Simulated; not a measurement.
# C₂H₈Al₂Br₂: one molecule under many settings

Aim: run C₂H₈Al₂Br₂ under a spread of inputs, and see what each costs and gives.

The runs use an electronic-structure code, Gaussian basis; the settings change from run to run.

### Step 1. The geometry

The geometry comes from an earlier relaxation with PBE0-D4 in a triple-zeta def2 set; it is a stationary point, not always the lowest conformer.

SMILES `[CH3][Al@H-]1[Br+][Al@@H-]([CH3])[Br+]1`, 14 atoms, charge 0, spin multiplicity 1.

Atoms are counted from 1 here; the program's logs count them from 0.

Bond lengths: C1–Al2 1.941 Å, C1–H7 1.094 Å, C1–H8 1.094 Å, C1–H9 1.093 Å, Al2–Br3 2.472 Å, Al2–Br6 2.472 Å, Al2–H10 1.577 Å, Br3–Al4 2.472 Å, Al4–C5 1.941 Å, Al4–Br6 2.472 Å, Al4–H11 1.577 Å, C5–H12 1.094 Å, C5–H13 1.094 Å, C5–H14 1.093 Å. Angles: Al2–C1–H7 110.9°, Al2–C1–H8 110.9°, Al2–C1–H9 111.8°, H7–C1–H8 107.5°, H7–C1–H9 107.8°, H8–C1–H9 107.8°, C1–Al2–Br3 108.3°, C1–Al2–Br6 108.3°, C1–Al2–H10 127.8°, Br3–Al2–Br6 92.9°, Br3–Al2–H10 106.9°, Br6–Al2–H10 106.9°, Al2–Br3–Al4 86.1°, Br3–Al4–C5 108.3°, Br3–Al4–Br6 92.9°, Br3–Al4–H11 106.9°, C5–Al4–Br6 108.4°, C5–Al4–H11 127.8° and more.

Coordinates:

```xyz
14
charge 0, multiplicity 1
C     1.5767    0.3496    1.8943
Al   -0.3197    0.7463    1.7759
Br   -0.7209    2.0117   -0.3097
Al   -1.4769   -0.1371   -1.2701
C    -0.0280   -0.8750   -2.3302
Br   -1.4836   -1.2641    0.9304
H     1.7789   -0.3544    2.7072
H     2.1541    1.2574    2.0942
H     1.9574   -0.0908    0.9692
H    -1.2459    1.3809    2.8827
H    -2.9839    0.0539   -1.6919
H     0.1294   -0.2871   -3.2396
H    -0.2512   -1.9015   -2.6369
H     0.9136   -0.8899   -1.7756
```

### Step 2. PBEsol/def2-TZVPD

Options: atoms shaken by 0.15 Å, high accuracy.

File in.yaml:

```yaml
crystal:
  periodic: [false, false, false]
  atoms:
    - {symbol: C, position_ang: [1.402142, 0.629925, 1.839024]}
    - {symbol: Al, position_ang: [-0.270636, 0.688996, 1.962006]}
    - {symbol: Br, position_ang: [-0.755435, 2.013129, -0.519206]}
    - {symbol: Al, position_ang: [-1.196152, -0.247774, -1.409823]}
    - {symbol: C, position_ang: [-0.090348, -0.978934, -2.226961]}
    - {symbol: Br, position_ang: [-1.518291, -1.215333, 1.048437]}
    - {symbol: H, position_ang: [2.039712, -0.335170, 2.682308]}
    - {symbol: H, position_ang: [2.212059, 1.305358, 2.285806]}
    - {symbol: H, position_ang: [1.750431, -0.033544, 0.771948]}
    - {symbol: H, position_ang: [-1.193527, 1.495676, 2.860578]}
    - {symbol: H, position_ang: [-3.012932, -0.143839, -1.716667]}
    - {symbol: H, position_ang: [0.206664, -0.332243, -3.200875]}
    - {symbol: H, position_ang: [-0.167019, -1.569322, -2.536331]}
    - {symbol: H, position_ang: [1.060896, -0.848318, -1.788557]}
basis:
  gaussian: {orbitals: def2-TZVPD}
hamiltonian: {xc: {name: PBEsol}}
accuracy: high
```

Command:

```console
> dft run in.yaml --threads 4 --pin off --events-out ev --progress --plain --max-ram 11315MiB
```

What it wrote:

```text
Functional definition: PBEsol
  name "PBEsol"
  cite "Perdew et al., Phys. Rev. Lett. 100, 136406 (2008) doi:10.1103/PhysRevLett.100.136406"
  cite "Perdew, Burke & Ernzerhof, Phys. Rev. Lett. 77, 3865 (1996) doi:10.1103/PhysRevLett.77.3865"
  parent pbesol
  exchange = pbesol_x
  correlation = pbesol_c
5558 factors; integrals over basis functions are off by at most 6.1e-9 eV
mean field evaluation 1: about -155296.9340 eV, gradient 1.1e2 eV
mean field evaluation 2: about -155236.6783 eV, gradient 1.6e2 eV
mean field evaluation 4: about -155323.6760 eV, gradient 2.0e1 eV
mean field evaluation 8: about -155324.7160 eV, gradient 8.2e-1 eV
mean field evaluation 16: about -155324.7118 eV, gradient 5.9e-4 eV
mean field -155324.71180263 eV, -5708.0778758757 hartree, gradient 4.6e-8 eV, S^2 0.000000; 0 other end points of the search recorded, 0 dependent functions left out
reference -155324.71181046 eV, -5708.0778761632 hartree; 58, 58 occupied and 288, 288 virtual orbitals, 5558 factors
Total energy: -155324.71181046 eV, -5708.0778761632 hartree
```

It took 45 s on 4 threads of Arm Neoverse V1, shared host; peak memory 3.8 GiB.

### Step 3. SVWN5/cc-pVTZ-DK

This run has atoms shaken by 0.08 Å, relativity set to scalar.

File in.yaml:

```yaml
crystal:
  periodic: [false, false, false]
  atoms:
    - {symbol: C, position_ang: [1.615211, 0.356809, 1.966448]}
    - {symbol: Al, position_ang: [-0.306912, 0.681167, 1.887039]}
    - {symbol: Br, position_ang: [-0.645744, 2.085965, -0.212672]}
    - {symbol: Al, position_ang: [-1.539079, -0.172318, -1.290728]}
    - {symbol: C, position_ang: [-0.115498, -0.864732, -2.361805]}
    - {symbol: Br, position_ang: [-1.433111, -1.282111, 1.043605]}
    - {symbol: H, position_ang: [1.832294, -0.494494, 2.723805]}
    - {symbol: H, position_ang: [2.112923, 1.230260, 2.166478]}
    - {symbol: H, position_ang: [1.990999, -0.083527, 0.947884]}
    - {symbol: H, position_ang: [-1.246163, 1.402973, 2.913323]}
    - {symbol: H, position_ang: [-2.910996, 0.062928, -1.657700]}
    - {symbol: H, position_ang: [0.126597, -0.289337, -3.299956]}
    - {symbol: H, position_ang: [-0.180068, -1.964361, -2.550460]}
    - {symbol: H, position_ang: [0.964528, -0.808838, -1.953390]}
basis:
  gaussian: {orbitals: cc-pVTZ-DK}
hamiltonian: {xc: {name: SVWN5}, pseudopotentials: {relativity: scalar}}
output: {forces: true}
```

Same command.

What it wrote (excerpt; [...] marks lines left out):

```text
Functional definition: SVWN5
  name "SVWN5"
  cite "Dirac, Proc. Camb. Phil. Soc. 26, 376 (1930) doi:10.1017/S0305004100016108"
  cite "Slater, Phys. Rev. 81, 385 (1951) doi:10.1103/PhysRev.81.385"
  cite "Vosko, Wilk & Nusair, Can. J. Phys. 58, 1200 (1980) doi:10.1139/p80-159"
[...]
2104 factors; their error is unknown
[...]
mean field -156988.01880447 eV, -5769.2032807633 hartree, gradient 1.8e-5 eV, S^2 0.000000; 0 other end points of the search recorded, 0 dependent functions left out
[...]
reference -156988.01885809 eV, -5769.2032827336 hartree; 58, 58 occupied and 268, 268 virtual orbitals, 2104 factors
Total energy: -156988.01885809 eV, -5769.2032827336 hartree
Relativity: scalar
Atom 0 at     1.615211     0.356809     1.966448 Å, force    -1.137363    -4.478503    -1.319718 eV/Å
Atom 1 at    -0.306912     0.681167     1.887039 Å, force     0.417198     0.374407    -0.686323 eV/Å
[...]
Atom 4 at    -0.115498    -0.864732    -2.361805 Å, force     2.561812    -0.193370    -0.200917 eV/Å
Atom 5 at    -1.433111    -1.282111     1.043605 Å, force    -0.139184     0.095083    -0.601307 eV/Å
Atom 6 at     1.832294    -0.494494     2.723805 Å, force    -0.132630     1.364461    -0.799387 eV/Å
Atom 7 at     2.112923     1.230260     2.166478 Å, force     1.637756     2.306136     0.743025 eV/Å
Atom 8 at     1.990999    -0.083527     0.947884 Å, force    -0.610394     0.805813     1.462940 eV/Å
Atom 9 at    -1.246163     1.402973     2.913323 Å, force    -0.164204     0.014309     0.246167 eV/Å
Atom 10 at    -2.910996     0.062928    -1.657700 Å, force    -2.448097     0.360934    -0.500517 eV/Å
Atom 11 at     0.126597    -0.289337    -3.299956 Å, force    -0.860026    -0.528272     0.224086 eV/Å
Atom 12 at    -0.180068    -1.964361    -2.550460 Å, force    -0.310096     0.505827    -0.318151 eV/Å
Atom 13 at     0.964528    -0.808838    -1.953390 Å, force    -1.397189     0.058968     0.305843 eV/Å
Dipole moment:     0.146173    -0.291011    -0.189307 e Å
```

Run time: 5 s. Hardware: 4 threads of Arm Neoverse V1, shared host; peak memory 0.69 GiB.

Largest force 4.805 eV/Å, dipole 1.81 D.

### Step 4. r2SCAN0/def2-mTZVP

This run has charge +1, multiplicity 2, restricted open-shell orbitals, the search for lower states set to full.

File in.yaml:

```yaml
crystal:
  periodic: [false, false, false]
  atoms:
    - {symbol: C, position_ang: [1.576712, 0.349628, 1.894259]}
    - {symbol: Al, position_ang: [-0.319658, 0.746341, 1.775933]}
    - {symbol: Br, position_ang: [-0.720860, 2.011729, -0.309662]}
    - {symbol: Al, position_ang: [-1.476893, -0.137128, -1.270089]}
    - {symbol: C, position_ang: [-0.028026, -0.875002, -2.330242]}
    - {symbol: Br, position_ang: [-1.483638, -1.264127, 0.930358]}
    - {symbol: H, position_ang: [1.778927, -0.354393, 2.707246]}
    - {symbol: H, position_ang: [2.154105, 1.257433, 2.094197]}
    - {symbol: H, position_ang: [1.957394, -0.090799, 0.969219]}
    - {symbol: H, position_ang: [-1.245909, 1.380888, 2.882723]}
    - {symbol: H, position_ang: [-2.983936, 0.053856, -1.691892]}
    - {symbol: H, position_ang: [0.129363, -0.287076, -3.239634]}
    - {symbol: H, position_ang: [-0.251236, -1.901484, -2.636854]}
    - {symbol: H, position_ang: [0.913614, -0.889856, -1.775563]}
basis:
  gaussian: {orbitals: def2-mTZVP}
total_charge: 1
magnetization: {spin_polarized: false, initial_magnetization: 1}
hamiltonian: {xc: {name: r2SCAN0}}
scf: {lower_state_search: full}
output: {forces: true}
```

Same command.

What it wrote (excerpt; [...] marks lines left out):

```text
Functional definition: r2SCAN0
  name "r2SCAN0"
  cite "Bursch, Neugebauer, Ehlert & Grimme, J. Chem. Phys. 156, 134105 (2022) doi:10.1063/5.0086040"
  cite "Furness, Kaplan, Ning, Perdew & Sun, J. Phys. Chem. Lett. 11, 8208 (2020) doi:10.1021/acs.jpclett.0c02405"
  cite "Furness, Kaplan, Ning, Perdew & Sun, J. Phys. Chem. Lett. 11, 9248 (2020) doi:10.1021/acs.jpclett.0c03077"
  parent r2scan
[...]
1664 factors; integrals over basis functions are off by at most 1.1e-3 eV
[...]
mean field -155482.66834904 eV, -5713.8826718893 hartree, gradient 1.6e-5 eV, S^2 0.750000; 11 other end points of the search recorded, 0 dependent functions left out
[...]
reference -155482.66836436 eV, -5713.8826724525 hartree; 58, 57 occupied and 120, 121 virtual orbitals, 1664 factors
Total energy: -155482.66836436 eV, -5713.8826724525 hartree
[...]
Atom 4 at    -0.028026    -0.875002    -2.330242 Å, force     1.079918    -0.534405    -0.747383 eV/Å
Atom 5 at    -1.483638    -1.264127     0.930358 Å, force     0.217374     0.307472    -0.172156 eV/Å
Atom 6 at     1.778927    -0.354393     2.707246 Å, force    -0.318578     0.092807    -0.062065 eV/Å
Atom 7 at     2.154105     1.257433     2.094197 Å, force    -0.334369     0.022461    -0.034964 eV/Å
Atom 8 at     1.957394    -0.090799     0.969219 Å, force    -0.243584     0.080049     0.061267 eV/Å
Atom 9 at    -1.245909     1.380888     2.882723 Å, force     0.010585     0.031181     0.088500 eV/Å
Atom 10 at    -2.983936     0.053856    -1.691892 Å, force    -0.052234    -0.016789    -0.076828 eV/Å
Atom 11 at     0.129363    -0.287076    -3.239634 Å, force    -0.238245     0.095833     0.217395 eV/Å
Atom 12 at    -0.251236    -1.901484    -2.636854 Å, force    -0.221930     0.166502     0.192750 eV/Å
Atom 13 at     0.913614    -0.889856    -1.775563 Å, force    -0.238357     0.084018     0.074493 eV/Å
Dipole moment:     0.492662    -0.166990    -0.138731 e Å
```

Run time: 2.1 min. Hardware: 4 threads of Arm Neoverse V1, shared host; peak memory 0.96 GiB.

Largest force 1.418 eV/Å.

### Step 5. HSE06/x2c-TZVPPall

Set apart from the defaults: high accuracy, the search for lower states set to full.

in.yaml: that of step 4 with these lines changed.

```diff
@@ -18,6 +18,5 @@
 basis:
-  gaussian: {orbitals: def2-mTZVP}
-total_charge: 1
-magnetization: {spin_polarized: false, initial_magnetization: 1}
-hamiltonian: {xc: {name: r2SCAN0}}
+  gaussian: {orbitals: x2c-TZVPPall}
+hamiltonian: {xc: {name: HSE06}}
+accuracy: high
 scf: {lower_state_search: full}
```

Launched as before.

What it wrote (excerpt; [...] marks lines left out):

```text
Functional definition: HSE06
  name "HSE06"
  cite "Heyd, Scuseria & Ernzerhof, J. Chem. Phys. 118, 8207 (2003) doi:10.1063/1.1564060"
  cite "Krukau, Vydrov, Izmaylov & Scuseria, J. Chem. Phys. 125, 224106 (2006) doi:10.1063/1.2404663"
  cite "Heyd & Scuseria, J. Chem. Phys. 120, 7274 (2004) doi:10.1063/1.1668634"
  cite "Ernzerhof & Perdew, J. Chem. Phys. 109, 3313 (1998) doi:10.1063/1.476928"
  cite "Perdew, Burke & Ernzerhof, Phys. Rev. Lett. 77, 3865 (1996) doi:10.1103/PhysRevLett.77.3865"
  parent pbe
[...]
  # The whole range is PBE's own exchange, as in plane waves. The composition of these papers is wPBEh.
[...]
6018 factors; integrals over basis functions are off by at most 3.9e-8 eV
159 factors; integrals over basis functions are off by at most 1.6e-9 eV
[...]
Atom 4 at    -0.028026    -0.875002    -2.330242 Å, force     0.015356    -0.015375    -0.027521 eV/Å
Atom 5 at    -1.483638    -1.264127     0.930358 Å, force    -0.014764     0.005012     0.003722 eV/Å
Atom 6 at     1.778927    -0.354393     2.707246 Å, force     0.001995     0.013787    -0.013281 eV/Å
Atom 7 at     2.154105     1.257433     2.094197 Å, force    -0.004905    -0.018271    -0.000837 eV/Å
Atom 8 at     1.957394    -0.090799     0.969219 Å, force    -0.001017     0.009898     0.025068 eV/Å
Atom 9 at    -1.245909     1.380888     2.882723 Å, force     0.007544    -0.004102    -0.006569 eV/Å
Atom 10 at    -2.983936     0.053856    -1.691892 Å, force     0.010560    -0.001745     0.001401 eV/Å
Atom 11 at     0.129363    -0.287076    -3.239634 Å, force    -0.000037    -0.014177     0.011506 eV/Å
Atom 12 at    -0.251236    -1.901484    -2.636854 Å, force     0.007475     0.017936     0.000824 eV/Å
Atom 13 at     0.913614    -0.889856    -1.775563 Å, force    -0.017800    -0.002853    -0.019714 eV/Å
Dipole moment:     0.221698    -0.075153    -0.062432 e Å
```

It took 71 s on 4 threads of Arm Neoverse V1, shared host; peak memory 4.5 GiB.

Largest force 0.035 eV/Å, dipole 1.16 D.

### Step 6. r2SCAN/6-31G*

This run has unrestricted orbitals, D3(BJ) with three-body dispersion.

in.yaml: that of step 5 with these lines changed.

```diff
@@ -18,6 +18,5 @@
 basis:
-  gaussian: {orbitals: x2c-TZVPPall}
-hamiltonian: {xc: {name: HSE06}}
-accuracy: high
-scf: {lower_state_search: full}
+  gaussian: {orbitals: "6-31G*"}
+magnetization: {spin_polarized: true, initial_magnetization: 0}
+hamiltonian: {xc: {name: r2SCAN}, dispersion: d3bjatm}
 output: {forces: true}
```

The command is unchanged.

What it wrote (excerpt; [...] marks lines left out):

```text
Functional definition: r2SCAN
  name "r2SCAN"
  cite "Furness, Kaplan, Ning, Perdew & Sun, J. Phys. Chem. Lett. 11, 8208 (2020) doi:10.1021/acs.jpclett.0c02405"
  cite "Furness, Kaplan, Ning, Perdew & Sun, J. Phys. Chem. Lett. 11, 9248 (2020) doi:10.1021/acs.jpclett.0c03077"
  parent r2scan
[...]
1810 factors; their error is unknown
[...]
mean field -155474.54406836 eV, -5713.5841100814 hartree, gradient 3.3e-6 eV, S^2 0.000000; 0 other end points of the search recorded, 0 dependent functions left out
[...]
reference -155474.54408604 eV, -5713.5841107309 hartree; 58, 58 occupied and 96, 96 virtual orbitals, 1810 factors
Total energy: -155474.67355425 eV, -5713.5888685999 hartree
Atom 0 at     1.576712     0.349628     1.894259 Å, force    -0.114371     0.021381    -0.013967 eV/Å
Atom 1 at    -0.319658     0.746341     1.775933 Å, force    -0.055379     0.006897    -0.014708 eV/Å
[...]
Atom 4 at    -0.028026    -0.875002    -2.330242 Å, force    -0.083188     0.044445     0.069916 eV/Å
Atom 5 at    -1.483638    -1.264127     0.930358 Å, force    -0.023573    -0.053092     0.023909 eV/Å
Atom 6 at     1.778927    -0.354393     2.707246 Å, force     0.056222    -0.090923     0.092295 eV/Å
Atom 7 at     2.154105     1.257433     2.094197 Å, force     0.100719     0.097609     0.020840 eV/Å
Atom 8 at     1.957394    -0.090799     0.969219 Å, force     0.095460    -0.060918    -0.102108 eV/Å
Atom 9 at    -1.245909     1.380888     2.882723 Å, force    -0.056883     0.034325     0.055315 eV/Å
Atom 10 at    -2.983936     0.053856    -1.691892 Å, force    -0.083900     0.013746    -0.015759 eV/Å
Atom 11 at     0.129363    -0.287076    -3.239634 Å, force     0.046885     0.056962    -0.121914 eV/Å
Atom 12 at    -0.251236    -1.901484    -2.636854 Å, force     0.002239    -0.131841    -0.050014 eV/Å
Atom 13 at     0.913614    -0.889856    -1.775563 Å, force     0.147277    -0.021655     0.034089 eV/Å
Dipole moment:     0.268725    -0.091067    -0.075684 e Å
```

It took 12 s on 4 threads of Arm Neoverse V1, shared host; peak memory 0.41 GiB.

Largest force 0.153 eV/Å, dipole 1.41 D, ⟨S²⟩ 0.000.

### Step 7. CAM-B3LYP/def2-TZVPD

Options: multiplicity 3, atoms shaken by 0.15 Å, D3(BJ) dispersion, high accuracy.

File in.yaml:

```yaml
crystal:
  periodic: [false, false, false]
  atoms:
    - {symbol: C, position_ang: [1.680479, 0.481012, 2.176983]}
    - {symbol: Al, position_ang: [-0.248639, 0.966931, 1.762980]}
    - {symbol: Br, position_ang: [-0.618819, 1.894025, -0.181276]}
    - {symbol: Al, position_ang: [-1.663773, -0.181978, -1.189553]}
    - {symbol: C, position_ang: [0.066504, -0.855700, -2.313982]}
    - {symbol: Br, position_ang: [-1.496072, -1.252872, 1.079397]}
    - {symbol: H, position_ang: [1.341799, -0.101659, 2.776458]}
    - {symbol: H, position_ang: [2.227312, 1.281830, 1.906332]}
    - {symbol: H, position_ang: [1.844293, -0.373716, 1.108608]}
    - {symbol: H, position_ang: [-1.319799, 1.634996, 2.895640]}
    - {symbol: H, position_ang: [-2.943473, 0.079911, -1.437218]}
    - {symbol: H, position_ang: [0.157458, -0.289869, -3.031587]}
    - {symbol: H, position_ang: [-0.133248, -1.734115, -2.661544]}
    - {symbol: H, position_ang: [0.867736, -0.640559, -1.870492]}
basis:
  gaussian: {orbitals: def2-TZVPD}
magnetization: {spin_polarized: true, initial_magnetization: 2}
hamiltonian: {xc: {name: CAM-B3LYP}, dispersion: d3bj}
accuracy: high
output: {forces: true}
```

Same command.

What it wrote:

```text
Functional definition: CAM-B3LYP
  name "CAM-B3LYP"
  cite "Yanai, Tew & Handy, Chem. Phys. Lett. 393, 51 (2004) doi:10.1016/j.cplett.2004.06.011"
  cite "Iikura, Tsuneda, Yanai & Hirao, J. Chem. Phys. 115, 3540 (2001) doi:10.1063/1.1383587"
  cite "Becke, Phys. Rev. A 38, 3098 (1988) doi:10.1103/PhysRevA.38.3098"
  cite "Lee, Yang & Parr, Phys. Rev. B 37, 785 (1988) doi:10.1103/PhysRevB.37.785"
  cite "Vosko, Wilk & Nusair, Can. J. Phys. 58, 1200 (1980) doi:10.1139/p80-159"
  parameter alpha = 0.19
  parameter beta = 0.46
  parameter omega = 0.33/bohr
  parameter ac = 0.81
  # Exact exchange under (alpha + beta erf(omega r))/r, Becke's under what is left of 1/r.
  exchange = (1 - alpha - beta)*b88_x + beta*b88_x_sr(omega) + alpha*exact_x + beta*exact_x_lr(omega)
  correlation = (1 - ac)*vwn5_c + ac*lyp_c
5529 factors; integrals over basis functions are off by at most 6.4e-9 eV
1114 factors; integrals over basis functions are off by at most 1.9e-9 eV
mean field evaluation 1: about -155472.4808 eV, gradient 6.0e1 eV
mean field evaluation 2: about -155454.7797 eV, gradient 7.4e1 eV
mean field evaluation 4: about -155489.9547 eV, gradient 1.4e1 eV
mean field evaluation 8: about -155491.2988 eV, gradient 1.1e0 eV
mean field evaluation 16: about -155491.5110 eV, gradient 3.2e-1 eV
mean field evaluation 32: about -155491.5539 eV, gradient 2.4e-2 eV
mean field evaluation 64: about -155491.5540 eV, gradient 8.1e-7 eV
mean field evaluation 96: about -155491.4367 eV, gradient 1.5e0 eV
mean field -155491.55395717 eV, -5714.2092119652 hartree, gradient 6.1e-8 eV, S^2 2.011151; 6 other end points of the search recorded, 0 dependent functions left out
the calculation of the forces begins
reference -155491.55398201 eV, -5714.2092128783 hartree; 59, 57 occupied and 287, 289 virtual orbitals, 5529 factors
Total energy: -155491.98387438 eV, -5714.2250111312 hartree
Atom 0 at     1.680479     0.481012     2.176983 Å, force     2.752212     0.896667   -11.290762 eV/Å
Atom 1 at    -0.248639     0.966931     1.762980 Å, force    -1.871311     0.922975     2.057440 eV/Å
Atom 2 at    -0.618819     1.894025    -0.181276 Å, force    -0.151541     1.045254    -1.732367 eV/Å
Atom 3 at    -1.663773    -0.181978    -1.189553 Å, force     7.093670    -2.015046     0.501096 eV/Å
Atom 4 at     0.066504    -0.855700    -2.313982 Å, force    -7.958376    -0.427336     5.805458 eV/Å
Atom 5 at    -1.496072    -1.252872     1.079397 Å, force     0.058211     0.067421    -0.569160 eV/Å
Atom 6 at     1.341799    -0.101659     2.776458 Å, force    -3.197014    -6.204931     8.802201 eV/Å
Atom 7 at     2.227312     1.281830     1.906332 Å, force     1.761256     2.512832     0.479926 eV/Å
Atom 8 at     1.844293    -0.373716     1.108608 Å, force    -0.366635     2.126637     2.465678 eV/Å
Atom 9 at    -1.319799     1.634996     2.895640 Å, force     1.027867    -0.737584    -0.394974 eV/Å
Atom 10 at    -2.943473     0.079911    -1.437218 Å, force    -5.261315     0.959506    -1.138445 eV/Å
Atom 11 at     0.157458    -0.289869    -3.031587 Å, force     0.140556     6.014580    -7.906597 eV/Å
Atom 12 at    -0.133248    -1.734115    -2.661544 Å, force    -0.496661    -5.659551    -1.587374 eV/Å
Atom 13 at     0.867736    -0.640559    -1.870492 Å, force     6.469081     0.498575     4.507880 eV/Å
Dipole moment:     0.436389    -0.158214    -0.036726 e Å
```

Run time: 6.4 min. Hardware: 4 threads of Arm Neoverse V1, shared host; peak memory 6.6 GiB.

Largest force 11.656 eV/Å, dipole 2.24 D, ⟨S²⟩ 2.011.

(Continued in part 2 of 2.)
